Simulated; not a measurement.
# HfSiH₃ (quartet): geometry optimisation

Where does this start of HfSiH₃ (quartet) end when it is relaxed?

Method: UKS PBE0/def2-TZVP; program: unnamed code, Gaussian basis.

### Step 1. The starting structure

5 atoms, charge 0, spin multiplicity 4.

Atoms are counted from 1 here; the program's logs count them from 0.

Bond lengths: Hf1–Si2 2.513 Å, Si2–H3 1.478 Å, Si2–H4 1.478 Å, Si2–H5 1.478 Å. Angles: Hf1–Si2–H3 108.4°, Hf1–Si2–H4 108.4°, Hf1–Si2–H5 108.4°, H3–Si2–H4 110.6°, H3–Si2–H5 110.6°, H4–Si2–H5 110.6°.

The start was built by rule and, where that kept it together, relaxed with GFN2-xTB. Sticks and bond lists go by distance. No spin-orbit coupling is included. Elements past krypton take def2 core potentials.

### Step 2. Relaxation

File in.yaml:

```yaml
crystal:
  periodic: [false, false, false]
  atoms:
    - {symbol: Hf, position_ang: [-0.379670, 0.002554, 0.001416]}
    - {symbol: Si, position_ang: [2.133094, -0.014347, -0.007955]}
    - {symbol: H, position_ang: [2.589407, -1.420037, -0.003920]}
    - {symbol: H, position_ang: [2.608088, 0.688752, 1.202105]}
    - {symbol: H, position_ang: [2.598961, 0.678846, -1.227262]}
basis:
  gaussian: {orbitals: def2-TZVP}
magnetization: {spin_polarized: true, initial_magnetization: 3}
hamiltonian: {xc: pbe0}
relax: {f_tol: 0.004, max_steps: 80}
```

Command:

```console
$ dft run in.yaml --threads 1 --pin off --events-out ev --progress --plain --max-ram 2176MiB
```

The program printed:

```text
Functional definition: PBE0
  name "PBE0"
  cite "Adamo & Barone, J. Chem. Phys. 110, 6158 (1999) doi:10.1063/1.478522"
  cite "Perdew, Burke & Ernzerhof, Phys. Rev. Lett. 77, 3865 (1996) doi:10.1103/PhysRevLett.77.3865"
  parent pbe
  parameter a = 0.25
  parameter kappa = 0.804
  parameter beta = 0.06672455060314922
  exchange = (1 - a)*pbe_x(kappa = kappa, mu = beta*pi^2/3) + a*exact_x
  correlation = pbe_c(beta = beta)
793 factors; their error is unknown
mean field evaluation 1: about -9220.4952 eV, gradient 2.2e1 eV
mean field evaluation 2: about -9210.9960 eV, gradient 4.1e1 eV
mean field evaluation 4: about -9224.6895 eV, gradient 1.4e0 eV
mean field evaluation 8: about -9224.8566 eV, gradient 4.9e-1 eV
mean field evaluation 16: about -9224.9793 eV, gradient 1.1e-3 eV
mean field evaluation 32: about -9224.9793 eV, gradient 2.2e-5 eV
mean field -9224.97927073 eV, -339.0117352838 hartree, gradient 1.2e-7 eV, S^2 3.753599; 6 other end points of the search recorded, 0 dependent functions left out
the calculation of the forces begins
reference -9224.97930450 eV, -339.0117365247 hartree; 16, 13 occupied and 79, 82 virtual orbitals, 793 factors
relax step   1: F+E_penalty+E_count = -9224.97927073 eV  Δ(F+E_penalty+E_count) = +0.000e0 eV  max|allowed force component| = 1.676e0 eV/Å  Δτ_max = 0.0000 Å  (173 SCF iters, accepted)
these checks for a lower state are left out or cut short: starts, cluster_reference, orbital_swaps, neighbouring_geometries, increment
793 factors; their error is unknown
mean field -9225.19117830 eV, -339.0195227433 hartree, gradient 5.4e-6 eV, S^2 3.753075; 0 other end points of the search recorded, 0 dependent functions left out
the calculation of the forces begins
reference -9225.19121207 eV, -339.0195239844 hartree; 16, 13 occupied and 79, 82 virtual orbitals, 793 factors
relax step   2: F+E_penalty+E_count = -9225.19117830 eV  Δ(F+E_penalty+E_count) = -2.119e-1 eV  max|allowed force component| = 2.813e-1 eV/Å  Δτ_max = 0.1982 Å  (64 SCF iters, accepted)
these checks for a lower state are left out or cut short: starts, cluster_reference, orbital_swaps, neighbouring_geometries, increment
793 factors; their error is unknown
mean field evaluation 64: about -9225.1590 eV, gradient 1.6e-2 eV
mean field -9225.19865409 eV, -339.0197974734 hartree, gradient 4.9e-6 eV, S^2 3.753039; 0 other end points of the search recorded, 0 dependent functions left out
the calculation of the forces begins
reference -9225.19868780 eV, -339.0197987123 hartree; 16, 13 occupied and 79, 82 virtual orbitals, 793 factors
relax step   3: F+E_penalty+E_count = -9225.19865409 eV  Δ(F+E_penalty+E_count) = -7.476e-3 eV  max|allowed force component| = 2.513e-2 eV/Å  Δτ_max = 0.0344 Å  (62 SCF iters, accepted)
these checks for a lower state are left out or cut short: starts, cluster_reference, orbital_swaps, neighbouring_geometries, increment
793 factors; their error is unknown
mean field -9225.19878677 eV, -339.0198023495 hartree, gradient 4.2e-6 eV, S^2 3.753039; 0 other end points of the search recorded, 0 dependent functions left out
the calculation of the forces begins
reference -9225.19882049 eV, -339.0198035888 hartree; 16, 13 occupied and 79, 82 virtual orbitals, 793 factors
relax step   4: F+E_penalty+E_count = -9225.19878677 eV  Δ(F+E_penalty+E_count) = -1.327e-4 eV  max|allowed force component| = 4.095e-3 eV/Å  Δτ_max = 0.0034 Å  (67 SCF iters, accepted)
these checks for a lower state are left out or cut short: starts, cluster_reference, orbital_swaps, neighbouring_geometries, increment
793 factors; their error is unknown
mean field -9225.19878767 eV, -339.0198023825 hartree, gradient 6.7e-6 eV, S^2 3.753038; 0 other end points of the search recorded, 0 dependent functions left out
the calculation of the forces begins
reference -9225.19882139 eV, -339.0198036218 hartree; 16, 13 occupied and 79, 82 virtual orbitals, 793 factors
relax step   5: F+E_penalty+E_count = -9225.19878767 eV  Δ(F+E_penalty+E_count) = -8.985e-7 eV  max|allowed force component| = 1.327e-3 eV/Å  Δτ_max = 0.0003 Å  (50 SCF iters, accepted)
793 factors; their error is unknown
mean field evaluation 96: about -9220.6400 eV, gradient 2.0e1 eV
mean field -9225.19878767 eV, -339.0198023825 hartree, gradient 6.7e-6 eV, S^2 3.753038; 7 other end points of the search recorded, 0 dependent functions left out
the calculation of the forces begins
reference -9225.19882139 eV, -339.0198036218 hartree; 16, 13 occupied and 79, 82 virtual orbitals, 793 factors
Total energy: -9225.19882139 eV, -339.0198036218 hartree
Atom 0 at    -0.610835     0.004111     0.002278 Å, force    -0.001025     0.000007     0.000004 eV/Å
Atom 1 at     2.094420    -0.014088    -0.007811 Å, force     0.001327    -0.000009    -0.000006 eV/Å
Atom 2 at     2.679520    -1.396317    -0.004364 Å, force    -0.000099     0.000229    -0.000000 eV/Å
Atom 3 at     2.697873     0.675906     1.180745 Å, force    -0.000102    -0.000114    -0.000197 eV/Å
Atom 4 at     2.688903     0.666156    -1.206463 Å, force    -0.000100    -0.000113     0.000199 eV/Å
Dipole moment:    -0.785622     0.005285     0.002930 e Å
```

Run time: 73 s. Hardware: 1 thread of Arm Neoverse V2, shared host; peak memory 0.26 GiB.

Along the way:

| step | energy from step 1 (eV) | largest force component (eV/Å) |
| --- | --- | --- |
| 1 | 0.0000 | 1.6755 |
| 2 | -0.2119 | 0.2813 |
| 3 | -0.2194 | 0.0251 |
| 4 | -0.2195 | 0.0041 |
| 5 | -0.2195 | 0.0013 |

Distances of close pairs at the start and the end, largest changes first:

| bond | before (Å) | after (Å) | change (Å) |
| --- | --- | --- | --- |
| Hf1–Si2 | 2.513 | 2.705 | +0.192 |
| Si2–H3 | 1.478 | 1.501 | +0.023 |
| Si2–H4 | 1.478 | 1.501 | +0.023 |
| Si2–H5 | 1.478 | 1.501 | +0.023 |

Mulliken charges at the end point, from the report:

| atom | value (e) |
| --- | --- |
| Hf1 | 0.30 |
| Si2 | -0.21 |
| H3 | -0.03 |
| H4 | -0.03 |
| H5 | -0.03 |

At the end: Bond lengths: Hf1–Si2 2.705 Å, Si2–H3 1.501 Å, Si2–H4 1.501 Å, Si2–H5 1.501 Å. Angles: Hf1–Si2–H3 113.3°, Hf1–Si2–H4 113.3°, Hf1–Si2–H5 113.3°, H3–Si2–H4 105.4°, H3–Si2–H5 105.4°, H4–Si2–H5 105.4°.

### Step 3. Outcome

| quantity | value |
| --- | --- |
| steps | 5 |
| energy gained | 0.220 eV |
| shift from the start (rms) | 0.127 Å |
| total energy | -9225.1988 eV |
| dipole moment | 3.77 D |
| ⟨S²⟩ | 3.753 |

The bonds of the start are those of the end. Hf1–Si2 went from 2.513 to 2.705 Å. No vibrations were run, so this is a stationary point, not a proven minimum, and this spin need not be the ground state's.
